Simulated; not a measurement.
Molecular dynamics of GeW$_{8}$O$_{24}$

Input:

```yaml
accuracy: low
crystal:
  lattice:
    - [7.515929, 0.0, 0.0]
    - [0.0, 7.515929, 0.0]
    - [0.0, 0.0, 7.515929]
  atoms:
    - { symbol: W, position: [0.75623898, 0.28721722, 0.25731298] }
    - { symbol: W, position: [0.24237467, 0.77005753, 0.24617191] }
    - { symbol: W, position: [0.24076553, 0.28249661, 0.25777688] }
    - { symbol: W, position: [0.2413989, 0.28231399, 0.74259168] }
    - { symbol: O, position: [-0.00143176, 0.1932502, 0.75320395] }
    - { symbol: O, position: [0.22983039, 0.78486792, 0.49969492] }
    - { symbol: O, position: [-0.00031286, 0.19455001, 0.24700432] }
    - { symbol: O, position: [0.8104451, 0.51886195, 0.28975508] }
    - { symbol: O, position: [0.25401237, 0.19089895, 0.49994179] }
    - { symbol: O, position: [0.34781765, -0.02150642, 0.1695966] }
    - { symbol: O, position: [0.20120514, 0.50783855, 0.29785747] }
    - { symbol: O, position: [0.24702821, 0.26619432, 0.00062308] }
    - { symbol: O, position: [0.68926119, 0.00599459, 0.18942147] }
    - { symbol: O, position: [0.50109086, 0.27498995, 0.25253186] }
    - { symbol: O, position: [0.24576228, 0.6842292, 0.00015106] }
    - { symbol: O, position: [0.49953643, 0.27541872, 0.74689939] }
    - { symbol: W, position: [0.24849837, 0.77110405, 0.75385197] }
    - { symbol: W, position: [0.75649952, 0.2868079, 0.74232241] }
    - { symbol: W, position: [0.73671284, 0.77106339, 0.733555] }
    - { symbol: W, position: [0.73275486, 0.7658693, 0.26762445] }
    - { symbol: O, position: [0.50197386, 0.68275207, 0.29488828] }
    - { symbol: O, position: [0.75120163, 0.27387358, 6.265e-05] }
    - { symbol: O, position: [0.49843219, 0.68792472, 0.70754736] }
    - { symbol: O, position: [0.34443232, -0.01874789, 0.83475519] }
    - { symbol: O, position: [0.66846379, 0.75143959, 0.00130051] }
    - { symbol: O, position: [0.79863123, 0.51846202, 0.70918728] }
    - { symbol: O, position: [0.68218185, 0.00665077, 0.81098958] }
    - { symbol: O, position: [0.75026382, 0.85557789, 0.49958142] }
    - { symbol: O, position: [0.20010979, 0.50668637, 0.70177539] }
    - { symbol: O, position: [-0.00760083, 0.77759946, 0.75869917] }
    - { symbol: O, position: [0.74663215, 0.20656099, 0.49968796] }
    - { symbol: O, position: [-0.00537613, 0.78541362, 0.23896956] }
    - { symbol: Ge, position: [0.53645006, -0.02897524, 0.0025535] }
basis:
  ecutwfc: 420.0
kpoints:
  mp_grid: { grid: [1, 1, 1] }
hamiltonian:
  xc: pbe
  dispersion: d3bj
  pseudopotentials: { kind: paw, paw: { folder: soft_1 } }
scf:
  occupations: { method: fermi_dirac, width: 0.05 }
  lower_state_search: "off"
md:
  timestep: 1
  n_steps: 300
  ensemble: nvt_nose_hoover
  temperature: 600.0
  initial_velocities: maxwell_boltzmann
  seed: 770243
  nose_hoover: { tau: 50.0, chain_length: 5 }
```

Command:

```bash
$ dft run input.yaml --threads 2 --pin off --max-ram 5120MiB --backend cpu --events-out ev --progress --plain --runs-dir out
```

It starts from a partly relaxed structure (largest force component 0.29 eV/Å).

Output, in part (warnings, step lines):

```
WARN: dispersion: an atom stands within reach of a switch of its C6 between two reference coordination numbers of its element: through that C6 alone, e_disp changes by 0.025 eV or more while the distances to its neighbours run over a stretch of 0.05 Å that contains this geometry (sites counted from …
md step     0: t =     0.00 fs  T =   600.0 K  F+E_penalty+E_count = -101012.74123018 eV  E_kin = 2.481792 eV  conserved = -101010.25943820 eV  (17 SCF iters)
[... lines left out ...]
```

The steps, from the saved trajectory:

```csv
time (fs),T (K),potential energy less start (eV),conserved less start (meV/atom)
0,600,0.000,0.00
10,304,1.236,0.13
20,282,1.367,0.06
30,256,1.573,0.11
40,345,1.348,0.06
50,310,1.635,0.11
60,366,1.524,0.08
70,347,1.712,0.11
80,373,1.724,0.10
90,424,1.652,0.10
100,445,1.720,0.12
110,441,1.871,0.11
120,398,2.173,0.15
130,541,1.715,0.12
140,673,1.315,0.09
150,465,2.278,0.18
160,551,2.010,0.09
170,425,2.634,0.17
180,530,2.313,0.14
190,698,1.775,0.13
200,654,2.074,0.14
210,540,2.620,0.17
220,590,2.484,0.15
230,656,2.291,0.14
240,577,2.681,0.18
250,616,2.578,0.14
260,566,2.842,0.17
270,620,2.684,0.17
280,691,2.463,0.14
290,617,2.818,0.21
300,820,2.015,0.13
```

The run went to its last step. The conserved energy stayed within 0.22 meV per atom of its start (net change 0.13 meV per atom), so the integration is sound. A run of 0.3 ps of so small a system gives no equilibrium averages. Limits of this set-up: coarse k mesh, a small cell, in which the defect meets its images, low accuracy level.

Mean squared displacements from the first frame to the last, about the centre of mass: W 0.04 Å², O 0.09 Å², Ge 0.27 Å².

Last frame:

```xyz
33
Lattice="7.5159 0.0000 0.0000 0.0000 7.5159 0.0000 0.0000 0.0000 7.5159" Properties=species:S:1:pos:R:3
W 5.682 2.244 1.907
W 1.889 5.892 1.904
W 1.701 2.270 1.902
W 1.688 2.065 5.481
O -0.176 1.293 5.635
O 1.833 5.885 3.772
O -0.007 1.467 1.695
O 6.301 3.880 1.880
O 1.742 1.564 3.687
O 2.587 -0.042 1.567
O 1.419 3.935 2.153
O 1.708 2.182 -0.092
O 5.224 0.125 1.734
O 3.792 2.154 2.061
O 2.225 5.043 -0.052
O 3.570 1.928 5.593
W 1.932 5.737 5.782
W 5.582 1.867 5.460
W 5.661 5.603 5.715
W 5.552 5.831 1.999
O 3.904 5.226 2.247
O 5.412 1.952 0.036
O 3.782 5.342 5.227
O 2.162 -0.132 6.235
O 5.577 5.625 -0.025
O 5.898 3.717 5.407
O 5.066 -0.096 5.782
O 6.018 6.197 3.699
O 1.333 3.709 4.947
O -0.015 5.711 5.546
O 5.397 1.609 3.714
O 0.152 6.040 1.665
Ge 4.115 0.289 0.066
```

Time of the run: 10 min on 2 threads of Arm Neoverse V2, on a shared host, peak memory 0.58 GiB.
